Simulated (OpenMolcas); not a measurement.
# At²⁺: RASSCF and RASPT2 terms and fine-structure levels

Aim: the low terms and levels of At²⁺, with their order and spacing, then second-order correlation under several settings.

Method: state-averaged RASSCF and RASPT2, spin-orbit coupling by RASSI with atomic mean-field integrals. Code: OpenMolcas 26.06.

## 1. The atom as given

```
Species                           : At²⁺ (astatine, Z = 85, 83 electrons)
Basis                             : ANO-RCC [11s10p9d6f4g], 164 functions
Scalar Hamiltonian                : DKH2, point nucleus
Inactive shells                   : 1s 2s 2p 3s 3p 3d 4s 4p 4d 4f 5s 5p 5d
Active space                      : 5 electrons in 9 orbitals (RAS2 6s 6p; RAS3 6d, at most 2 electrons)
Some configurations of this space : 6p5, 6s 6p4, 6s2 6p3
Orbitals                          : optimised for each spin and parity, averaged over the low roots
```

Outer shells as boxes (Hund's rule):

6p5
```
6p [↑↓][↑↓][↑ ]
```

6s 6p4
```
6s [↑ ]
6p [↑↓][↑ ][↑ ]
```

6s2 6p3
```
6s [↑↓]
6p [↑ ][↑ ][↑ ]
```

The work runs as a chain of OpenMolcas steps in one folder; each step below is one input file. Labels, J, g values, rates, χT and fits are worked out afterwards by a script from the matrices that RASSI stores.

## 2. GATEWAY and SEWARD: basis and integrals

The input, a.inp:

```
&GATEWAY
Coord
1

At 0.0 0.0 0.0
Basis=ANO-RCC
Group=XYZ
NoMove
AngMom=0.0 0.0 0.0
AMFI
&SEWARD
```

On the command line:

```bash
$ OMP_NUM_THREADS=1 MOLCAS_MEM=1689 MOLCAS_PROJECT=a pymolcas a.inp > a.log
```

The log of the run:

```text
Basis set label: AT.ANO-RCC.........

      Electronic valence basis set:
      ------------------
      Associated Effective Charge  85.000000 au
      Associated Actual Charge     85.000000 au
      Nuclear Model: Point charge

      Shell  nPrim  nBasis  Cartesian Spherical Contaminant
         s      25      11        X
         p      22      10        X
         d      16       9                 X
         f      12       6                 X
         g       4       4                 X
                  Relativistic Douglas-Kroll-Hess integrals:
                    - DKH order of Hamiltonian: 2
                    - DKH order of Properties : 0
                  Atomic mean-field integrals
```

## 3. A small preliminary run for start orbitals

The input, a.inp:

```
&RASSCF
FileOrb=start.orb
Symmetry=2
Spin=4
nActEl=5 0 0
Inactive=20 19
Ras2=1 3
CIRoot=1 1 1
SDav=1
CIMx=300
Iter=120 100
PrWF=0.3
OrbListing=Nothing
MaxOrb=0
Atom
>>> COPY $Project.JobIph JOBPRE
```

On the command line:

```bash
$ OMP_NUM_THREADS=1 MOLCAS_MEM=1689 MOLCAS_PROJECT=a pymolcas a.inp > a.log
```

Its output is not shown; its orbitals start the next step.

## 4. RASSCF: quartets of odd parity, 1 root

The input, a.inp:

```
&RASSCF
FileOrb=start.orb
Symmetry=2
Spin=4
nActEl=5 0 2
Inactive=20 19
Ras2=1 3
Ras3=5 0
CIRoot=1 1 1
SDav=186
CIMx=300
Iter=120 100
PrWF=0.3
OrbListing=Nothing
MaxOrb=0
Thrs=2.0e-7 1.0e-1 5.0e-4
Atom
>>> COPY $Project.JobIph JOB001
```

The log of the run (excerpt; [...] marks lines left out):

```text
[...]
      Number of active orbitals                  9
[...]
      Spin quantum number                      1.5
[...]
      Active orbitals                            6   3
[...]
      Number of CSFs                           186
      Number of root(s) required                 1
[...]
      Convergence after  4 iterations
[...]
      Natural orbitals and occupation numbers for root  1
      sym 1:   1.978718   0.006182   0.006182   0.006182   0.006182   0.006182
      sym 2:   0.996791   0.996791   0.996791
::    RASSCF root number  1 Total energy: -22844.53375328
```

## 5. Reference wave functions, doublets of odd parity, 8 roots

The input, a.inp:

```
&RASSCF
FileOrb=start.orb
Symmetry=2
Spin=2
nActEl=5 0 2
Inactive=20 19
Ras2=1 3
Ras3=5 0
CIRoot=8 8 1
SDav=381
CIMx=300
Iter=120 100
PrWF=0.3
OrbListing=Nothing
MaxOrb=0
Thrs=2.0e-7 1.0e-1 5.0e-4
Atom
>>> COPY $Project.JobIph JOB002
```

The log of the run (excerpt; [...] marks lines left out):

```text
[...]
      Number of active orbitals                  9
[...]
      Spin quantum number                      0.5
[...]
      Active orbitals                            6   3
[...]
      Number of CSFs                           381
      Number of root(s) required                 8
[...]
      Convergence after  7 iterations
[...]
      Natural orbitals and occupation numbers for root  1
      sym 1:   1.978228   0.006302   0.003171   0.012091   0.006150   0.007246
      sym 2:   0.995756   0.995534   0.995523
      Natural orbitals and occupation numbers for root  2
      sym 1:   1.978228   0.005742   0.012091   0.003237   0.006644   0.007246
      sym 2:   0.995751   0.995498   0.995565
      Natural orbitals and occupation numbers for root  3
      sym 1:   1.978228   0.006646   0.007246   0.005739   0.012091   0.003237
      sym 2:   0.995497   0.995751   0.995565
::    RASSCF root number  1 Total energy: -22844.46110209
::    RASSCF root number  2 Total energy: -22844.46110209
[...]
::    RASSCF root number  5 Total energy: -22844.46110209
::    RASSCF root number  6 Total energy: -22844.41763087
::    RASSCF root number  7 Total energy: -22844.41763087
::    RASSCF root number  8 Total energy: -22844.41763087
```

## 6. RASSCF: quartets of even parity, 3 roots

The input, a.inp:

```
&RASSCF
FileOrb=start.orb
Symmetry=1
Spin=4
nActEl=5 0 2
Inactive=20 19
Ras2=1 3
Ras3=5 0
CIRoot=3 3 1
SDav=198
CIMx=300
Iter=120 100
PrWF=0.3
OrbListing=Nothing
MaxOrb=0
Thrs=2.0e-7 1.0e-1 5.0e-4
Atom
>>> COPY $Project.JobIph JOB003
```

On the command line:

```bash
$ OMP_NUM_THREADS=1 MOLCAS_MEM=1689 MOLCAS_PROJECT=a pymolcas a.inp > a.log
```

The log of the run (excerpt; [...] marks lines left out):

```text
[...]
      Number of active orbitals                  9
[...]
      Spin quantum number                      1.5
[...]
      Active orbitals                            6   3
[...]
      Number of CSFs                           198
      Number of root(s) required                 3
[...]
      Convergence after  4 iterations
[...]
      Natural orbitals and occupation numbers for root  1
      sym 1:   1.274228   0.090486   0.003556   0.003556   0.090486   0.119456
      sym 2:   1.589784   0.914224   0.914224
      Natural orbitals and occupation numbers for root  2
      sym 1:   1.274228   0.003556   0.090486   0.119456   0.090486   0.003556
      sym 2:   0.914224   0.914224   1.589784
      Natural orbitals and occupation numbers for root  3
      sym 1:   1.274228   0.090486   0.090486   0.119456   0.003556   0.003556
      sym 2:   0.914224   1.589784   0.914224
::    RASSCF root number  1 Total energy: -22844.06984397
::    RASSCF root number  2 Total energy: -22844.06984397
::    RASSCF root number  3 Total energy: -22844.06984397
```

## 7. RASSCF: doublets of even parity, 8 roots

The input, a.inp:

```
&RASSCF
FileOrb=start.orb
Symmetry=1
Spin=2
nActEl=5 0 2
Inactive=20 19
Ras2=1 3
Ras3=5 0
CIRoot=8 8 1
SDav=354
CIMx=300
Iter=120 100
PrWF=0.3
OrbListing=Nothing
MaxOrb=0
Thrs=2.0e-7 1.0e-1 5.0e-4
Atom
>>> COPY $Project.JobIph JOB004
```

The log of the run (excerpt; [...] marks lines left out):

```text
[...]
      Number of active orbitals                  9
[...]
      Spin quantum number                      0.5
[...]
      Active orbitals                            6   3
[...]
      Number of CSFs                           354
      Number of root(s) required                 8
[...]
      Convergence after  7 iterations
[...]
      Natural orbitals and occupation numbers for root  1
      sym 1:   1.892813   0.046742   0.324888   0.255716   0.255716   0.046742
      sym 2:   0.748072   0.748072   0.681240
      Natural orbitals and occupation numbers for root  2
      sym 1:   1.892813   0.255716   0.324888   0.255716   0.046742   0.046742
      sym 2:   0.748072   0.681240   0.748072
      Natural orbitals and occupation numbers for root  3
      sym 1:   1.892813   0.255716   0.046742   0.046742   0.255716   0.324888
      sym 2:   0.681240   0.748072   0.748072
::    RASSCF root number  1 Total energy: -22844.01105481
::    RASSCF root number  2 Total energy: -22844.01105481
[...]
::    RASSCF root number  5 Total energy: -22843.99859428
::    RASSCF root number  6 Total energy: -22843.99859428
::    RASSCF root number  7 Total energy: -22843.99859428
::    RASSCF root number  8 Total energy: -22843.99859428
```

## 8. RASSI: spin-orbit coupling between the states

The input, a.inp:

```
&RASSI
NrOfJobIphs=4 1 8 3 8
1
1 2 3 4 5 6 7 8
1 2 3
1 2 3 4 5 6 7 8
IphNames
JOB001
JOB002
JOB003
JOB004
EJob
SpinOrbit
DIPRint=1.0
SOCoupling=1000.0
Subsets=2
MEES
Property=10
'ANGMOM' 1 'ANGMOM' 2 'ANGMOM' 3 'MLTPL  1' 1 'MLTPL  1' 2 'MLTPL  1' 3
'AMFI' 1 'AMFI' 2 'AMFI' 3 'MLTPL  2' 6
SOProperty=3
'ANGMOM' 1 'ANGMOM' 2 'ANGMOM' 3
```

On the command line:

```bash
$ OMP_NUM_THREADS=1 MOLCAS_MEM=1689 MOLCAS_PROJECT=a pymolcas a.inp > a.log
```

The log of the run (excerpt; [...] marks lines left out):

```text
[...]
Eigenvalues of complex Hamiltonian:
   -----------------------------------
  (Shifted by EMIN (a.u.) =     -22844.5337532845)
 SO State       Relative EMIN(au)   Rel lowest level(eV)    D:o, cm**(-1)     J-value
     1            -0.0540843255        0.0000000000              0.0000         1.0
     2            -0.0540843255        0.0000000000              0.0000         1.0
     3            -0.0540843241        0.0000000373              0.0003         1.3
     4            -0.0540843241        0.0000000373              0.0003         1.3
     5             0.0396506354        2.5506582244          20572.4460         1.0
     6             0.0396506354        2.5506582244          20572.4460         1.0
     7             0.0396506364        2.5506582536          20572.4462         1.3
     8             0.0396506364        2.5506582536          20572.4462         1.3
     9             0.0726644914        3.4490110132          27818.1499         1.7
    10             0.0726644914        3.4490110132          27818.1499         1.9
    11             0.0726644914        3.4490110132          27818.1499         1.9
[...]
```

These steps took 2.3 min in all on 1 thread, shared host.

Spin-free terms, from the roots grouped by L:

```
configuration  term  E (cm-1)
      6s2 6p3   4S*       0.0
      6s2 6p3   2D*     15945
      6s2 6p3   2P*     25486
```

Fine-structure levels, from the RASSI matrices grouped by J:

| Configuration | Term | J | E (cm-1) | Leading % | Second |
| --- | --- | --- | --- | --- | --- |
| 6s2 6p3 | 4S* | 3/2 | 0.0 | 58 | 28 2P* |
| 6s2 6p3 | 2D* | 3/2 | 20572 | 59 | 33 4S* |
| 6s2 6p3 | 2D* | 5/2 | 27818 | 100 |  |
| 6s2 6p3 | 2P* | 1/2 | 37440 | 100 |  |
| 6s2 6p3 | 2P* | 3/2 | 56423 | 63 | 28 2D* |

The table of levels holds 5 of 12 computed; the rest, higher up, is left out.

Orbitals of the lowest block:

```
shell     space  energy (hartree)  mean occupation  ⟨r²⟩ (bohr²)
   1s  inactive        -3528.8763            2.000      0.000295
   2s  inactive         -647.0502            2.000       0.00483
   2p  inactive         -554.4587            6.000       0.00415
   3s  inactive         -161.2448            2.000        0.0314
   3p  inactive         -134.4015            6.000        0.0326
   3d  inactive         -106.4792           10.000        0.0273
   4s  inactive          -40.0353            2.000         0.149
   4p  inactive          -31.0396            6.000         0.170
   4d  inactive          -20.4272           10.000         0.189
   4f  inactive           -8.9138           14.000         0.206
   5s  inactive           -8.5033            2.000         0.718
   5p  inactive           -5.7966            6.000         0.905
   5d  inactive           -2.5202           10.000          1.42
   6s      RAS2                              1.979          4.19
   6p      RAS2                              2.990          6.15
   6d      RAS3                              0.031          6.27
```

(Part 1 of 3 ends here.)
